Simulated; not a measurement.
# AsH− (doublet): trial inputs and their diagnosis

3 inputs are run for AsH− (doublet) as typed; the log has to tell whether the result can be used and what must change.

The runs use an electronic-structure code, Gaussian basis; the settings change from run to run.

13 further runs of the same task are left out: 5 that didn't finish, 8 set aside as unsound or not needed. Runs told in other sessions of the task aren't counted.

## 1. The system

The geometry is a PBE0/def2-TZVPD stationary point (not a proven minimum). No spin-orbit coupling is included. The filled d shell of As may be among the frozen orbitals whatever the setting's name suggests.

2 atoms, charge -1, spin multiplicity 2.

Atoms are counted from 1 here; the program's logs count them from 0.

Bond lengths: As1–H2 1.548 Å.

Geometry (Å):

```
As    0.00000    0.00000    0.00000
H     0.00000    0.00000    1.54780
```

## 2. Attempt 1

Input file in.yaml:

```yaml
crystal:
  periodic: [false, false, false]
  atoms:
    - {symbol: As, position_ang: [0.000000, 0.000000, 0.000000]}
    - {symbol: H, position_ang: [0.000000, 0.000000, 1.547800]}
basis:
  gaussian: {orbitals: STO-3G}
total_charge: -1
magnetization: {spin_polarized: false, initial_magnetization: 1}
correlation: {method: sc_nevpt2, electrons: outside_noble_gas, active_space: {window: {electrons: 3, orbitals: 3}, places: [1, 2]}}
```

Run with:

```sh
dft run in.yaml --threads 1 --pin off --events-out ev --progress --plain --max-ram 2393MiB
```

Standard output:

```text
Error: invalid value for `correlation.active_space`: name one of window, places and ras
```

It took 0.03 s on 1 thread of Arm Neoverse V1, shared host.

**Diagnosis.** The run was refused. The active space is defined twice. To mend it, keep one definition.

## 3. Attempt 2

Input file in.yaml:

```yaml
crystal:
  periodic: [false, false, false]
  atoms:
    - {symbol: As, position_ang: [0.000000, 0.000000, 0.000000]}
    - {symbol: H, position_ang: [0.000000, 0.000000, 1.547800]}
basis:
  gaussian: {orbitals: aug-cc-pVDZ}
total_charge: -1
magnetization: {spin_polarized: true, initial_magnetization: 7}
correlation: {method: ccsd_t, electrons: outside_noble_gas}
scf: {lower_state_search: light}
```

Launched as before.

Standard output:

```text
Functional definition: HF
  name "HF"
  cite "Fock, Z. Phys. 61, 126 (1930) doi:10.1007/BF01340294"
  parent pbe
  exchange = exact_x
  correlation = 0
509 factors; integrals over basis functions are off by at most 1.1e-3 eV
mean field evaluation 1: about -60788.5414 eV, gradient 1.6e1 eV
mean field evaluation 2: about -60788.5436 eV, gradient 1.6e1 eV
mean field evaluation 4: about -60791.6132 eV, gradient 1.1e0 eV
mean field evaluation 8: about -60791.6533 eV, gradient 1.0e-3 eV
mean field evaluation 16: about -60791.6507 eV, gradient 1.3e-1 eV
mean field evaluation 32: about -60791.4190 eV, gradient 2.1e-1 eV
mean field evaluation 64: about -60791.3992 eV, gradient 5.7e-4 eV
mean field evaluation 96: about -60791.6525 eV, gradient 8.5e-2 eV
mean field evaluation 128: about -60790.1337 eV, gradient 5.8e-3 eV
mean field evaluation 160: about -60789.8017 eV, gradient 7.9e-2 eV
mean field evaluation 192: about -60789.1749 eV, gradient 1.4e-1 eV
mean field evaluation 224: about -60788.7981 eV, gradient 4.1e-2 eV
mean field evaluation 256: about -60788.4044 eV, gradient 1.4e-3 eV
mean field evaluation 288: about -60788.3047 eV, gradient 4.7e-1 eV
mean field evaluation 320: about -60788.2294 eV, gradient 1.5e-1 eV
mean field evaluation 352: about -60791.3989 eV, gradient 5.2e-2 eV
mean field evaluation 384: about -60791.3992 eV, gradient 3.3e-2 eV
mean field evaluation 416: about -60791.2439 eV, gradient 2.7e0 eV
mean field evaluation 448: about -60789.1396 eV, gradient 6.2e-1 eV
mean field evaluation 480: about -60788.7766 eV, gradient 1.4e0 eV
mean field -60791.65326837 eV, -2234.0520515501 hartree, gradient 1.7e-6 eV, S^2 15.751443; 19 other end points of the search recorded, 0 dependent functions left out
determinant -60791.65326837 eV, -2234.0520515501 hartree, with singles and doubles -60792.55115989 eV, -2234.0850484546 hartree
determinant -60791.39922277 eV, -2234.0427155464 hartree, with singles and doubles -60792.28728695 eV, -2234.0753513032 hartree
determinant -60790.13366342 eV, -2233.9962070981 hartree, with singles and doubles -60791.05579672 eV, -2234.0300948718 hartree
determinant -60789.95656720 eV, -2233.9896989321 hartree, with singles and doubles -60790.83036297 eV, -2234.0218103342 hartree
determinant -60789.80031250 eV, -2233.9839566779 hartree, with singles and doubles -60790.82141976 eV, -2234.0214816776 hartree
determinant -60789.17838830 eV, -2233.9611013849 hartree, with singles and doubles -60790.19089537 eV, -2233.9983103335 hartree
determinant -60788.79831657 eV, -2233.9471340066 hartree, with singles and doubles -60789.62347655 eV, -2233.9774580765 hartree
determinant -60788.78527233 eV, -2233.9466546394 hartree, with singles and doubles -60789.78587505 eV, -2233.9834261114 hartree
determinant -60788.40435146 eV, -2233.9326560558 hartree, with singles and doubles -60789.41979093 eV, -2233.9699727680 hartree
determinant -60788.30317895 eV, -2233.9289380348 hartree, with singles and doubles -60789.25575648 eV, -2233.9639446132 hartree
determinant -60788.19137683 eV, -2233.9248293826 hartree, with singles and doubles -60789.15229054 eV, -2233.9601423100 hartree
determinant -60791.65326837 eV, -2234.0520515501 hartree, with singles and doubles -60792.55126024 eV, -2234.0850521424 hartree
determinant -60791.39922277 eV, -2234.0427155464 hartree, with singles and doubles -60792.28746010 eV, -2234.0753576662 hartree
14 core orbitals not correlated: weight in the atoms' cores, before any rotation towards them, 1.000 or more for the frozen orbitals, at most 0.000 for the correlated occupied ones
reference -60791.65326837 eV, -2234.0520515501 hartree; 7, 0 occupied and 24, 31 virtual orbitals, 509 factors
second order -0.66847276 eV of doubles, -0.00000000 eV of singles
cycle   1  -0.89799216 eV  change   -2.9e-7 eV  update   1.3e-6
perturbative correction -0.00925521 eV, -0.0003401228 hartree
Total energy: -60792.56051574 eV, -2234.0853922760 hartree
```

It took 7.5 s on 1 thread of Arm Neoverse V1, shared host.

What is wrong: The run converged, which proves nothing about the input. Far too many unpaired electrons are asked for. Its energy belongs to the state of multiplicity 8, not to the doublet that was meant. To mend it, set initial_magnetization to that of the wanted state.

## 4. Attempt 3

Input file in.yaml:

```yaml
crystal:
  periodic: [false, false, false]
  atoms:
    - {symbol: As, position_ang: [0.000000, 0.000000, 0.000000]}
    - {symbol: H, position_ang: [0.000000, 0.000000, 1.547800]}
basis:
  gaussian: {orbitals: aug-cc-pVTZ}
total_charge: -1
magnetization: {spin_polarized: false, initial_magnetization: 1}
correlation: {method: ccsdtq, electrons: all}
```

Same command.

Standard output:

```text
Functional definition: HF
  name "HF"
  cite "Fock, Z. Phys. 61, 126 (1930) doi:10.1007/BF01340294"
  parent pbe
  exchange = exact_x
  correlation = 0
861 factors; integrals over basis functions are off by at most 1.7e-7 eV
mean field evaluation 1: about -60811.1568 eV, gradient 1.4e1 eV
mean field evaluation 2: about -60811.1598 eV, gradient 1.4e1 eV
mean field evaluation 4: about -60812.0235 eV, gradient 1.3e0 eV
mean field evaluation 8: about -60812.0372 eV, gradient 8.3e-5 eV
mean field evaluation 16: about -60812.0249 eV, gradient 1.3e0 eV
mean field evaluation 32: about -60812.0366 eV, gradient 6.4e-1 eV
mean field evaluation 64: about -60809.4255 eV, gradient 1.5e-2 eV
mean field evaluation 96: about -60808.2050 eV, gradient 8.7e-1 eV
mean field evaluation 128: about -60809.4255 eV, gradient 5.2e-3 eV
mean field -60812.03723149 eV, -2234.8011483780 hartree, gradient 3.0e-6 eV, S^2 0.750000; 3 other end points of the search recorded, 0 dependent functions left out
mean field evaluation 160: about -60812.1541 eV, gradient 8.5e-3 eV
mean field evaluation 192: about -60812.1471 eV, gradient 4.9e-1 eV
determinant -60812.03723149 eV, -2234.8011483780 hartree, with singles and doubles -60819.55479958 eV, -2235.0774139095 hartree
determinant -60809.42552451 eV, -2234.7051699167 hartree, with singles and doubles -60816.65971579 eV, -2234.9710215428 hartree
reference -60812.03723149 eV, -2234.8011483780 hartree; 18, 17 occupied and 64, 65 virtual orbitals, 861 factors
Error: with its amplitudes the run needs 3346.70 GiB of memory by its plan, which may be too low or too high, and 2.33 GiB are given
refused for memory
```

Wall time 16 s (1 thread of Arm Neoverse V1, shared host); peak memory 0.28 GiB.

**Diagnosis.** The run was refused for memory. The method is too large for the memory allowed. Fix: freeze cores, shrink the basis or take a lower level.

## 5. Summary

```csv
attempt,level,ended,cause,time
1,"NEVPT2(3,3)/STO-3G",refused,the active space is defined twice,0.03 s
2,CCSD(T) on UHF/aug-cc-pVDZ,converged,far too many unpaired electrons are asked for,7.5 s
3,CCSDTQ on ROHF/aug-cc-pVTZ,out of memory,the method is too large for the memory allowed,16 s
```

1 refused, 1 converged, 1 out of memory. The input that converges on a wrong geometry or spin is the dangerous one: no error points at it, so geometry and ⟨S²⟩ have to be checked.
